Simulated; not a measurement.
# C₁₅H₁₄: one molecule under many settings

Aim: run C₁₅H₁₄ under a spread of inputs, and see what each costs and gives.

Program: an electronic-structure code, Gaussian basis. Level of theory: the settings change from run to run. These are calculated values, not measurements.

3 further runs of the same task are left out: 3 that didn't finish. Runs told in other sessions of the task aren't counted.

**1. The geometry**

The structure was relaxed beforehand with PBE0-D4/def2-SVP.

SMILES `CC1(C)c2ccccc2-c2ccccc21`, 29 atoms, charge 0, spin multiplicity 1.

Atoms are counted from 1 here; the program's logs count them from 0.

Bond lengths: C1–C2 1.533 Å, C1–H16 1.100 Å, C1–H17 1.101 Å, C1–H18 1.101 Å, C2–C3 1.533 Å, C2–C4 1.519 Å, C2–C15 1.519 Å, C3–H19 1.100 Å, C3–H20 1.101 Å, C3–H21 1.101 Å, C4–C5 1.389 Å, C4–C9 1.406 Å, C5–C6 1.397 Å, C5–H22 1.094 Å, C6–C7 1.397 Å, C6–H23 1.093 Å, C7–C8 1.394 Å, C7–H24 1.093 Å and more. Angles: C2–C1–H16 111.0°, C2–C1–H17 110.7°, C2–C1–H18 110.7°, H16–C1–H17 108.2°, H16–C1–H18 108.2°, H17–C1–H18 107.9°, C1–C2–C3 110.6°, C1–C2–C4 111.2°, C1–C2–C15 111.1°, C3–C2–C4 111.2°, C3–C2–C15 111.2°, C4–C2–C15 101.3°, C2–C3–H19 111.0°, C2–C3–H20 110.7°, C2–C3–H21 110.7°, H19–C3–H20 108.2°, H19–C3–H21 108.2°, H20–C3–H21 107.9° and more.

**2. PBE0-DH/cc-pVDZ**

Set apart from the defaults: density fitting with cc-pVTZ-jkfit, high accuracy.

in.yaml reads:

```yaml
crystal:
  periodic: [false, false, false]
  atoms:
    - {symbol: C, position_ang: [0.317313, 1.928038, 1.429486]}
    - {symbol: C, position_ang: [0.160364, 1.179469, 0.100412]}
    - {symbol: C, position_ang: [0.237839, 2.154527, -1.080439]}
    - {symbol: C, position_ang: [1.194143, 0.074721, -0.031705]}
    - {symbol: C, position_ang: [2.578428, 0.180463, -0.066774]}
    - {symbol: C, position_ang: [3.345042, -0.980771, -0.195664]}
    - {symbol: C, position_ang: [2.730468, -2.232116, -0.285947]}
    - {symbol: C, position_ang: [1.341033, -2.344021, -0.251802]}
    - {symbol: C, position_ang: [0.576695, -1.184903, -0.123502]}
    - {symbol: C, position_ang: [-0.872815, -0.993142, -0.060847]}
    - {symbol: C, position_ang: [-1.919766, -1.912785, -0.109838]}
    - {symbol: C, position_ang: [-3.230199, -1.443822, -0.026093]}
    - {symbol: C, position_ang: [-3.488950, -0.077053, 0.103385]}
    - {symbol: C, position_ang: [-2.439237, 0.844054, 0.152138]}
    - {symbol: C, position_ang: [-1.132031, 0.382334, 0.070159]}
    - {symbol: H, position_ang: [0.263303, 1.233814, 2.280889]}
    - {symbol: H, position_ang: [-0.477040, 2.681481, 1.548308]}
    - {symbol: H, position_ang: [1.286544, 2.449266, 1.470800]}
    - {symbol: H, position_ang: [0.125451, 1.623700, -2.037170]}
    - {symbol: H, position_ang: [-0.557381, 2.913282, -1.011842]}
    - {symbol: H, position_ang: [1.205900, 2.679476, -1.089270]}
    - {symbol: H, position_ang: [3.069408, 1.155052, 0.004350]}
    - {symbol: H, position_ang: [4.435145, -0.910015, -0.225084]}
    - {symbol: H, position_ang: [3.344763, -3.130260, -0.386545]}
    - {symbol: H, position_ang: [0.862545, -3.323918, -0.324098]}
    - {symbol: H, position_ang: [-1.719838, -2.982461, -0.210793]}
    - {symbol: H, position_ang: [-4.062866, -2.150546, -0.062790]}
    - {symbol: H, position_ang: [-4.521790, 0.274331, 0.166321]}
    - {symbol: H, position_ang: [-2.652501, 1.911808, 0.253956]}
basis:
  gaussian: {orbitals: cc-pVDZ, fitting: {mean_field: cc-pVTZ-jkfit}}
hamiltonian: {xc: {name: PBE0-DH}}
accuracy: high
scf: {omitted_lower_state_checks: [starts]}
output: {forces: true}
```

Launch:

```bash
$ dft run in.yaml --threads 4 --pin off --events-out ev --progress --plain --max-ram 6963MiB
```

What it wrote, cut to the lines that bear on the results:

```text
Functional definition: PBE0-DH
  name "PBE0-DH"
  cite "Brémond & Adamo, J. Chem. Phys. 135, 024106 (2011) doi:10.1063/1.3604569"
  cite "Perdew, Burke & Ernzerhof, Phys. Rev. Lett. 77, 3865 (1996) doi:10.1103/PhysRevLett.77.3865"
[...]
1605 factors; integrals over basis functions are off by at most 3.3e-2 eV
[...]
mean field -15757.06183139 eV, -579.0613417835 hartree, gradient 7.3e-8 eV, S^2 0.000000; 0 other end points of the search recorded, 0 dependent functions left out
15 core orbitals not correlated: weight in the atoms' cores, before any rotation towards them, 1.000 or more for the frozen orbitals, at most 0.000 for the correlated occupied ones
reference -15757.06183403 eV, -579.0613418805 hartree; 37, 37 occupied and 228, 228 virtual orbitals, 1605 factors
second order -67.48456867 eV of doubles, -0.00000000 eV of singles
[...]
Total energy: -15765.49740511 eV, -579.3713434000 hartree
Atom 0 at     0.317313     1.928038     1.429486 Å, force     0.002825     0.010896     0.006338 eV/Å
Atom 1 at     0.160364     1.179469     0.100412 Å, force     0.002408     0.016715     0.004364 eV/Å
Atom 2 at     0.237839     2.154527    -1.080439 Å, force     0.000066     0.011235    -0.005047 eV/Å
Atom 3 at     1.194143     0.074721    -0.031705 Å, force    -0.037078    -0.071266     0.002040 eV/Å
Atom 4 at     2.578428     0.180463    -0.066774 Å, force     0.033721     0.005426    -0.004923 eV/Å
[...]
Atom 13 at    -2.439237     0.844054     0.152138 Å, force    -0.030108     0.013957     0.004833 eV/Å
Atom 14 at    -1.132031     0.382334     0.070159 Å, force     0.016498    -0.077437    -0.012776 eV/Å
Atom 15 at     0.263303     1.233814     2.280889 Å, force     0.003753     0.060073    -0.092717 eV/Å
Atom 16 at    -0.477040     2.681481     1.548308 Å, force     0.073113    -0.070581    -0.020772 eV/Å
Atom 17 at     1.286544     2.449266     1.470800 Å, force    -0.090219    -0.049145    -0.013047 eV/Å
Atom 18 at     0.125451     1.623700    -2.037170 Å, force     0.010132     0.042499     0.101349 eV/Å
Atom 19 at    -0.557381     2.913282    -1.011842 Å, force     0.073499    -0.073019     0.002680 eV/Å
Atom 20 at     1.205900     2.679476    -1.089270 Å, force    -0.089580    -0.051603     0.010338 eV/Å
Atom 21 at     3.069408     1.155052     0.004350 Å, force    -0.063335    -0.121486    -0.010265 eV/Å
Atom 22 at     4.435145    -0.910015    -0.225084 Å, force    -0.143538    -0.011132     0.004317 eV/Å
Atom 23 at     3.344763    -3.130260    -0.386545 Å, force    -0.081232     0.119213     0.015165 eV/Å
Atom 24 at     0.862545    -3.323918    -0.324098 Å, force     0.069164     0.117435     0.009404 eV/Å
Atom 25 at    -1.719838    -2.982461    -0.210793 Å, force    -0.035481     0.131439     0.010952 eV/Å
Atom 26 at    -4.062866    -2.150546    -0.062790 Å, force     0.110899     0.093293     0.005321 eV/Å
Atom 27 at    -4.521790     0.274331     0.166321 Å, force     0.135731    -0.047500    -0.006076 eV/Å
Atom 28 at    -2.652501     1.911808     0.253956 Å, force     0.028101    -0.133825    -0.013626 eV/Å
Dipole moment:     0.013548     0.099858     0.008265 e Å
Checks for a lower state left out: starts
```

Wall time 92 s (4 threads of Arm Neoverse V1, shared host); peak memory 1.3 GiB.

Largest force 0.145 eV/Å, dipole 0.49 D.

**3. BHLYP/def2-mTZVPP**

Options: finite nuclei, D3(BJ) dispersion.

Edit in.yaml of step 2 so:

```diff
@@ -33,6 +33,3 @@
 basis:
-  gaussian: {orbitals: cc-pVDZ, fitting: {mean_field: cc-pVTZ-jkfit}}
-hamiltonian: {xc: {name: PBE0-DH}}
-accuracy: high
-scf: {omitted_lower_state_checks: [starts]}
-output: {forces: true}
+  gaussian: {orbitals: def2-mTZVPP, nuclear_model: gaussian}
+hamiltonian: {xc: {name: BHLYP}, dispersion: d3bj}
```

The command is unchanged.

What it wrote:

```text
Functional definition: BHLYP
  name "BHLYP"
  cite "Becke, J. Chem. Phys. 98, 1372 (1993) doi:10.1063/1.464304"
  cite "Becke, Phys. Rev. A 38, 3098 (1988) doi:10.1103/PhysRevA.38.3098"
  cite "Lee, Yang & Parr, Phys. Rev. B 37, 785 (1988) doi:10.1103/PhysRevB.37.785"
  parameter a = 0.5
  exchange = (1 - a)*b88_x + a*exact_x
  correlation = lyp_c
4187 factors; their error is unknown
mean field evaluation 1: about -15764.7466 eV, gradient 7.4e1 eV
mean field evaluation 2: about -15768.9554 eV, gradient 6.2e1 eV
mean field evaluation 4: about -15778.5458 eV, gradient 6.8e0 eV
mean field evaluation 8: about -15778.6636 eV, gradient 6.3e-2 eV
mean field evaluation 16: about -15778.7289 eV, gradient 2.6e-4 eV
mean field -15778.72889465 eV, -579.8575916720 hartree, gradient 3.8e-5 eV, S^2 0.000000; 0 other end points of the search recorded, 0 dependent functions left out
reference -15778.72916280 eV, -579.8576015261 hartree; 52, 52 occupied and 303, 303 virtual orbitals, 4187 factors
Total energy: -15780.09649043 eV, -579.9078498899 hartree
```

It took 15 s on 4 threads of Arm Neoverse V1, shared host; peak memory 1.9 GiB.

**4. PBE-QIDH/cc-pVDZ**

This run has charge +1, multiplicity 2.

Edit in.yaml of step 3 so:

```diff
@@ -33,3 +33,7 @@
 basis:
-  gaussian: {orbitals: def2-mTZVPP, nuclear_model: gaussian}
-hamiltonian: {xc: {name: BHLYP}, dispersion: d3bj}
+  gaussian: {orbitals: cc-pVDZ}
+total_charge: 1
+magnetization: {spin_polarized: true, initial_magnetization: 1}
+hamiltonian: {xc: {name: PBE-QIDH}}
+scf: {omitted_lower_state_checks: [starts]}
+output: {forces: true}
```

Launched as before.

What it wrote, cut to the lines that bear on the results:

```text
Functional definition: PBE-QIDH
  name "PBE-QIDH"
  cite "Brémond, Sancho-García, Pérez-Jiménez & Adamo, J. Chem. Phys. 141, 031101 (2014) doi:10.1063/1.4890314"
  cite "Perdew, Burke & Ernzerhof, Phys. Rev. Lett. 77, 3865 (1996) doi:10.1103/PhysRevLett.77.3865"
[...]
2583 factors; integrals over basis functions are off by at most 1.1e-3 eV
[...]
mean field -15732.19226202 eV, -578.1474019663 hartree, gradient 6.8e-6 eV, S^2 0.923050; 0 other end points of the search recorded, 0 dependent functions left out
15 core orbitals not correlated: weight in the atoms' cores, before any rotation towards them, 1.000 or more for the frozen orbitals, at most 0.000 for the correlated occupied ones
reference -15732.19227913 eV, -578.1474025953 hartree; 37, 36 occupied and 228, 229 virtual orbitals, 2583 factors
second order -59.91790474 eV of doubles, -0.00000000 eV of singles
[...]
Atom 20 at     1.205900     2.679476    -1.089270 Å, force    -0.132495    -0.073258     0.042579 eV/Å
Atom 21 at     3.069408     1.155052     0.004350 Å, force    -0.090866    -0.171096    -0.013863 eV/Å
Atom 22 at     4.435145    -0.910015    -0.225084 Å, force    -0.142471    -0.003819     0.004060 eV/Å
Atom 23 at     3.344763    -3.130260    -0.386545 Å, force    -0.120996     0.137249     0.018417 eV/Å
Atom 24 at     0.862545    -3.323918    -0.324098 Å, force     0.121668     0.125617     0.008441 eV/Å
Atom 25 at    -1.719838    -2.982461    -0.210793 Å, force    -0.083962     0.152989     0.014104 eV/Å
Atom 26 at    -4.062866    -2.150546    -0.062790 Å, force     0.154122     0.100325     0.004901 eV/Å
Atom 27 at    -4.521790     0.274331     0.166321 Å, force     0.136615    -0.040197    -0.005509 eV/Å
Atom 28 at    -2.652501     1.911808     0.253956 Å, force     0.041394    -0.188850    -0.018935 eV/Å
Dipole moment:    -0.034096    -0.250522    -0.021756 e Å
Checks for a lower state left out: starts
```

Run time: 2.6 min. Hardware: 4 threads of Arm Neoverse V1, shared host; peak memory 2.2 GiB.

Largest force 1.797 eV/Å, ⟨S²⟩ 0.923. The spin excess of 0.17 shows a contaminated determinant.

**5. HSE06/def2-mTZVP**

This run has unrestricted orbitals.

Edit in.yaml of step 4 so:

```diff
@@ -33,7 +33,5 @@
 basis:
-  gaussian: {orbitals: cc-pVDZ}
-total_charge: 1
-magnetization: {spin_polarized: true, initial_magnetization: 1}
-hamiltonian: {xc: {name: PBE-QIDH}}
-scf: {omitted_lower_state_checks: [starts]}
+  gaussian: {orbitals: def2-mTZVP}
+magnetization: {spin_polarized: true, initial_magnetization: 0}
+hamiltonian: {xc: {name: HSE06}}
 output: {forces: true}
```

Same command.

What it wrote, cut to the lines that bear on the results:

```text
Functional definition: HSE06
  name "HSE06"
  cite "Heyd, Scuseria & Ernzerhof, J. Chem. Phys. 118, 8207 (2003) doi:10.1063/1.1564060"
  cite "Krukau, Vydrov, Izmaylov & Scuseria, J. Chem. Phys. 125, 224106 (2006) doi:10.1063/1.2404663"
  cite "Heyd & Scuseria, J. Chem. Phys. 120, 7274 (2004) doi:10.1063/1.1668634"
  cite "Ernzerhof & Perdew, J. Chem. Phys. 109, 3313 (1998) doi:10.1063/1.476928"
  cite "Perdew, Burke & Ernzerhof, Phys. Rev. Lett. 77, 3865 (1996) doi:10.1103/PhysRevLett.77.3865"
  parent pbe
[...]
  # The whole range is PBE's own exchange, as in plane waves. The composition of these papers is wPBEh.
[...]
3133 factors; integrals over basis functions are off by at most 1.3e-3 eV
227 factors; integrals over basis functions are off by at most 2.1e-7 eV
[...]
Atom 19 at    -0.557381     2.913282    -1.011842 Å, force     0.198530    -0.179440    -0.020522 eV/Å
Atom 20 at     1.205900     2.679476    -1.089270 Å, force    -0.239523    -0.121557    -0.000814 eV/Å
Atom 21 at     3.069408     1.155052     0.004350 Å, force    -0.111365    -0.242419    -0.019400 eV/Å
Atom 22 at     4.435145    -0.910015    -0.225084 Å, force    -0.277022    -0.021916     0.007989 eV/Å
Atom 23 at     3.344763    -3.130260    -0.386545 Å, force    -0.154407     0.229686     0.026998 eV/Å
Atom 24 at     0.862545    -3.323918    -0.324098 Å, force     0.136022     0.229782     0.017349 eV/Å
Atom 25 at    -1.719838    -2.982461    -0.210793 Å, force    -0.069972     0.257184     0.023380 eV/Å
Atom 26 at    -4.062866    -2.150546    -0.062790 Å, force     0.210987     0.180820     0.009802 eV/Å
Atom 27 at    -4.521790     0.274331     0.166321 Å, force     0.261652    -0.092543    -0.014074 eV/Å
Atom 28 at    -2.652501     1.911808     0.253956 Å, force     0.042134    -0.262966    -0.025443 eV/Å
Dipole moment:     0.013528     0.099739     0.008228 e Å
```

Run time: 43 s. Hardware: 4 threads of Arm Neoverse V1, shared host; peak memory 2.5 GiB.

Largest force 0.278 eV/Å, dipole 0.49 D, ⟨S²⟩ 0.000.

**6. All runs side by side**

| level | charge | multiplicity | geometry | functions | energy (eV) | time |
| --- | --- | --- | --- | --- | --- | --- |
| PBE0-DH/cc-pVDZ | 0 | 1 | relaxed | 280 | -15765.497 | 92 s |
| BHLYP/def2-mTZVPP | 0 | 1 | relaxed | 355 | -15780.096 | 15 s |
| PBE-QIDH/cc-pVDZ | 1 | 2 | relaxed | 280 | -15752.165 | 2.6 min |
| HSE06/def2-mTZVP | 0 | 1 | relaxed | 327 | -15768.298 | 43 s |

**7. Results**

```
                                         quantity                      value
                                             runs                          4
                                         quickest    BHLYP/def2-mTZVPP, 15 s
                                          slowest  PBE-QIDH/cc-pVDZ, 2.6 min
spread of total energies, same state and geometry                    14.6 eV
                  dipole, same state and geometry             0.49 to 0.49 D
```

PBE-QIDH/cc-pVDZ took 10 times as long as BHLYP/def2-mTZVPP. The jobs differ in tasks and options as well as level. Total energies at one charge and spin differ by 15 eV between levels, so only differences within one level mean anything. At the PBE0-D4/def2-SVP geometry and in the same state, the sound runs without point charges leave forces up to 0.28 eV/Å (HSE06/def2-mTZVP).
